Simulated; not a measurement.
# HgTe: stress in a strained cell

HgTe is deformed so: zz strain of -3 %. What stress and forces result, by LAPW, PAW and all-electron datasets made for the crystal?

Method: DFT PBE, scalar-relativistic.

### 1 The structure to begin with

The structure is cubic, space group Fm-3m (No. 225). Conventional cell: a = 5.843 Å, b = 5.843 Å, c = 5.843 Å, α = 90.00°, β = 90.00°, γ = 90.00°. Around Hg (site symmetry m-3m) lie 6 Te at 2.92 Å. Te (site symmetry m-3m) has 6 Hg at 2.92 Å as nearest neighbours.

As a file:

```
CELL_PARAMETERS angstrom
0.00000 2.92150 2.92150
2.92150 0.00000 2.92150
2.92150 2.92150 0.00000
ATOMIC_POSITIONS crystal
Hg 0.00000 0.00000 0.00000
Te 0.50000 0.50000 0.50000
```

Atoms are numbered in the order of the input: Hg1, Te2.

### 2 The deformed structure

Space group Fm-3m before, I4/mmm after.

### 3 Full-potential LAPW

Contents of input.yaml:

```yaml
crystal:
  lattice:
    - [0.0, 2.9215, 2.833855]
    - [2.9215, 0.0, 2.833855]
    - [2.9215, 2.9215, 0.0]
  atoms:
    - { symbol: Hg, position: [0.0, 0.0, 0.0] }
    - { symbol: Te, position: [0.5, 0.5, 0.5] }
kpoints:
  mp_grid: { grid: [10, 10, 10] }
  band_path:
    path:
      - [0.0, 0.0, 0.0]
      - [0.0, 0.5, 0.5]
      - [0.25, 0.75, 0.5]
      - [0.0, 0.5, 0.0]
      - [0.0, 0.0, 0.0]
      - [0.5, 0.5, 0.0]
      - [0.3828515251, 0.6171484749, 0.0]
      - [-0.3828515251, 0.3828515251, 0.0]
      - [0.0, 0.0, 0.0]
    npoints: 5
scf:
  occupations: { method: fermi_dirac, width: 0.08 }
hamiltonian:
  xc: pbe
  pseudopotentials: { kind: all_electron, lapw: { basis_error: 0.001 } }
output:
  forces: true
  stress: true
  eigenvalues: true
```

Command:

```
$ dft run input.yaml --threads 1 --pin off --max-ram 3072MiB --backend cpu --events-out ev --progress --plain --runs-dir out
```

The program printed (excerpt; [...] marks lines left out):

```text
LAPW: plane waves up to 8.111 Å⁻¹, error target 1.0e-3 eV per atom; small_component_spin mean_spin; Te in spheres of 1.396 Å, 24 of its electrons in bands, Dirac shells []; Hg in spheres of 1.438 Å, 44 of its electrons in bands, Dirac shells []
[...]
Pseudopotentials: kind: all_electron
Pseudopotential: Hg, LAPW, valence charge 44, Koelling and Harmon's equation, gaussian nucleus
Pseudopotential: Te, LAPW, valence charge 24, Koelling and Harmon's equation, gaussian nucleus
Functional definition: PBE
[...]
Crystal: 2 atoms, lattice volume = 48.375 Å³
Basis set: ecut = 250.66357549867922 eV, 427 PW (Γ), exchange–correlation at level 2
Bands: 41, of which v1, the nominal top of the filled ones, is band 34 counted from 1 (33 counted from 0)
Symmetry: 16 space group operations
Space group: I4/mmm (ITA 139), of the structure as read, at distance tolerance 3.6e-5 Å
k-points: 102 of 1000
[...]
SCF iter   1: F=—  HF=-718714.153358 eV  |F-HF|=—  |Δ(HF+E_count)|=         —  Δρ=2.00e-2  dr2=3.44e-1  ethr=5.05e-4  ⟨swp⟩=2.6  Hψ=25912  notcnv=0
[...]
SCF iter  10: F=-718713.930334 eV  HF=-718713.930334 eV  |F-HF|=9.90e-9  |Δ(HF+E_count)|=   1.02e-7  Δρ=5.86e-6  dr2=2.62e-8  ethr=2.72e-10  ⟨swp⟩=3.0  Hψ=12530  notcnv=0
[...]
NSCF: frozen V_eff on 41 k-points
SCF converged after 10 iterations
Free energy (F): -718713.930334 eV
[...]
E sigma→0 (E₀):  -718713.923425 eV
Entropy (-TS):   -0.013818 eV (-6.909 meV/atom)
Fermi energy:    17.146216 eV
[...]
--- Forces (eV/Å), atoms counted from 1 ---
  atom   1  Hg    -0.00000000    -0.00000000    -0.00000000
  atom   2  Te     0.00000000     0.00000000    -0.00000000
[...]
--- Stress (GPa, compression-positive) ---
       11.996590       0.000000       0.000000
        0.000000      11.996590       0.000000
        0.000000       0.000000      17.273993
  P = ⅓ Tr σ = 13.7557 GPa (137.557 kbar)
--- Band table (eV; the first three rows and the last of 102) ---
[...]
```

Wall time 46 s (1 thread of Intel Xeon Platinum 8488C (Sapphire Rapids), shared host); peak memory 0.62 GiB.

In short: pressure 13.76 GPa; no gap.

### 4 PAW with frozen cores

Contents of input.yaml:

```yaml
crystal:
  lattice:
    - [0.0, 2.9215, 2.833855]
    - [2.9215, 0.0, 2.833855]
    - [2.9215, 2.9215, 0.0]
  atoms:
    - { symbol: Hg, position: [0.0, 0.0, 0.0] }
    - { symbol: Te, position: [0.5, 0.5, 0.5] }
kpoints:
  mp_grid: { grid: [10, 10, 10] }
scf:
  occupations: { method: fermi_dirac, width: 0.08 }
hamiltonian:
  xc: pbe
  pseudopotentials: { kind: paw }
output:
  forces: true
  stress: true
  eigenvalues: true
  efg: { contact_densities: true }
```

Command:

```
$ dft run input.yaml --threads 1 --pin off --max-ram 3072MiB --backend cpu --events-out ev --progress --plain --runs-dir out
```

The program printed (excerpt; [...] marks lines left out):

```text
Te, Hg: output.efg is read without spin–orbit coupling, which moves field gradients at and beside such atoms by some per cent and up to a factor of two; PAW files take it under magnetization.noncollinear and magnetization.spin_orbit
[...]
Pseudopotentials: kind: paw
Pseudopotential: Hg, paw, valence charge 20, recommended cutoff 420 eV (normal)
Pseudopotential: Te, paw, valence charge 16, recommended cutoff 420 eV (normal)
[... 1 set-up line as earlier in the session ...]
[...]
Crystal: 2 atoms, lattice volume = 48.375 Å³
Basis set: ecut = 420 eV, 925 PW (Γ), exchange–correlation on 60×60×60 points (8 copies of the dense FFT grid, shifted against one another)
Bands: 22, of which v1, the nominal top of the filled ones, is band 18 counted from 1 (17 counted from 0)
[... 2 set-up lines as earlier in the session ...]
k-points: 102 of 1000
[...]
Free energy (F): -20793.121623 eV
[...]
E sigma→0 (E₀):  -20793.114714 eV
Entropy (-TS):   -0.013819 eV (-6.909 meV/atom)
Fermi energy:    14.211180 eV
[...]
--- Forces (eV/Å), atoms counted from 1 ---
  atom   1  Hg     0.00000000     0.00000000     0.00000000
  atom   2  Te     0.00000000     0.00000000     0.00000000
[...]
--- Stress (GPa, compression-positive) ---
       11.997588       0.000000       0.000000
        0.000000      11.997588       0.000000
        0.000000       0.000000      17.279566
  P = ⅓ Tr σ = 13.7582 GPa (137.582 kbar)
--- PAW observables at the nuclei: V_zz in 10²¹ V/m², potentials from the cell's mean, atoms counted from 1 ---
  atom   1  Hg V_zz =    -4.505093   η = 0.0000   by run symmetry: allowed
            electrostatic potential = -16794.639134 V   contact ρ = 14129392.265704 e/Å³
  atom   2  Te V_zz =    +4.270283   η = 0.0000   by run symmetry: allowed
            electrostatic potential = -8653.855142 V   contact ρ = 1468755.345549 e/Å³
--- Band table (eV; the first three rows and the last of 102) ---
[... band rows left out ...]
[...]
```

It took 5.3 s on 1 thread of Intel Xeon Platinum 8488C (Sapphire Rapids), shared host; peak memory 0.5 GiB.

Read from it: pressure 13.76 GPa; no gap; Vzz Hg1 -4.51 (η = 0.00), Te2 4.27 (η = 0.00) (10²¹ V/m²).

### 5 All-electron PAW on datasets made for the crystal

input.yaml, as its differences from that of step 4:

```diff
@@ -14,3 +14,3 @@
   xc: pbe
-  pseudopotentials: { kind: paw }
+  pseudopotentials: { kind: all_electron, datasets: crystal }
 output:
```

Command:

```
$ dft run input.yaml --threads 1 --pin off --max-ram 3072MiB --backend cpu --events-out ev --progress --plain --runs-dir out
```

The program printed (excerpt; [...] marks lines left out):

```text
[...]
Te, Hg: output.efg is read without spin–orbit coupling, which moves field gradients at and beside such atoms by some per cent and up to a factor of two; PAW files take it under magnetization.noncollinear and magnetization.spin_orbit
[...]
[... 1 set-up line as earlier in the session ...]
Pseudopotential: Hg, paw, valence charge 20, recommended cutoff 260 eV (normal), Koelling and Harmon's equation, gaussian nucleus
Pseudopotential: Te, paw, valence charge 16, recommended cutoff 260 eV (normal), Koelling and Harmon's equation, gaussian nucleus
[... 1 set-up line as earlier in the session ...]
[...]
Crystal: 2 atoms, lattice volume = 48.375 Å³
Basis set: ecut = 260 eV, 459 PW (Γ), exchange–correlation on 48×48×48 points (8 copies of the dense FFT grid, shifted against one another)
Bands: 13, of which v1, the nominal top of the filled ones, is band 9 counted from 1 (8 counted from 0)
[... 1 set-up line as earlier in the session ...]
[...]
  atom   1  Hg     0.00000000     0.00000000     0.00000000
  atom   2  Te     0.00000000     0.00000000     0.00000000
[...]
--- Stress (GPa, compression-positive) ---
       11.996657       0.000000       0.000000
        0.000000      11.996657       0.000000
        0.000000      -0.000000      17.275087
  P = ⅓ Tr σ = 13.7561 GPa (137.561 kbar)
  It holds what live shells' own plane waves past their cutoff add
--- PAW observables at the nuclei: V_zz in 10²¹ V/m², potentials from the cell's mean, atoms counted from 1 ---
  atom   1  Hg V_zz =    -4.422886   η = 0.0000   by run symmetry: allowed
            electrostatic potential = -16794.538843 V   contact ρ = 14120671.275030 e/Å³
  atom   2  Te V_zz =    +4.147716   η = 0.0000   by run symmetry: allowed
            electrostatic potential = -8653.804533 V   contact ρ = 1468596.565722 e/Å³
--- Band table (eV; the first three rows and the last of 102) ---
  k-point 0: bands = ["3.8441", "9.7253", "9.7769", "9.7805", "9.7805", "9.8695", "16.0054", "16.2405", "16.2405", "16.9878", "24.8128"]
[...]
```

Wall time 13 s (1 thread of Intel Xeon Platinum 8488C (Sapphire Rapids), shared host); peak memory 0.61 GiB.

Read from it: pressure 13.76 GPa; no gap; Vzz Hg1 -4.42 (η = 0.00), Te2 4.15 (η = 0.00) (10²¹ V/m²).

### 6 Stress and forces compared

Stress (GPa, compression positive):

```tsv
method	xx	yy	zz	yz	xz	xy
LAPW	12.00	12.00	17.27	0.00	0.00	0.00
PAW	12.00	12.00	17.28	0.00	0.00	0.00
crystal datasets	12.00	12.00	17.28	0.00	0.00	0.00
```

| method | pressure (GPa) | Vzz Hg1 (10²¹ V/m²) | Vzz Te2 (10²¹ V/m²) | SCF cycles, all passes |
| --- | --- | --- | --- | --- |
| LAPW | 13.76 | – | – | 10 |
| PAW | 13.76 | -4.51 | 4.27 | 6 |
| crystal datasets | 13.76 | -4.42 | 4.15 | 9 |

### 7 Summary of results

| quantity | value |
| --- | --- |
| pressure | LAPW 13.76, PAW 13.76, crystal datasets 13.76 GPa |
| largest shear or deviatoric stress (LAPW) | 3.52 GPa |

The largest part of the stress beyond the pressure is 3.52 GPa in size, in the zz component; the atoms are carried along and not relaxed. No run of the undeformed cell stands beside it, so the pressure holds what the given cell had before the change. PAW: stress within 0.01 GPa of LAPW. Crystal datasets: stress within 0.01 GPa of LAPW. Spin-orbit coupling is left out, though the cell holds Hg; in elements this heavy it can shift bands and gaps by tenths of an eV.
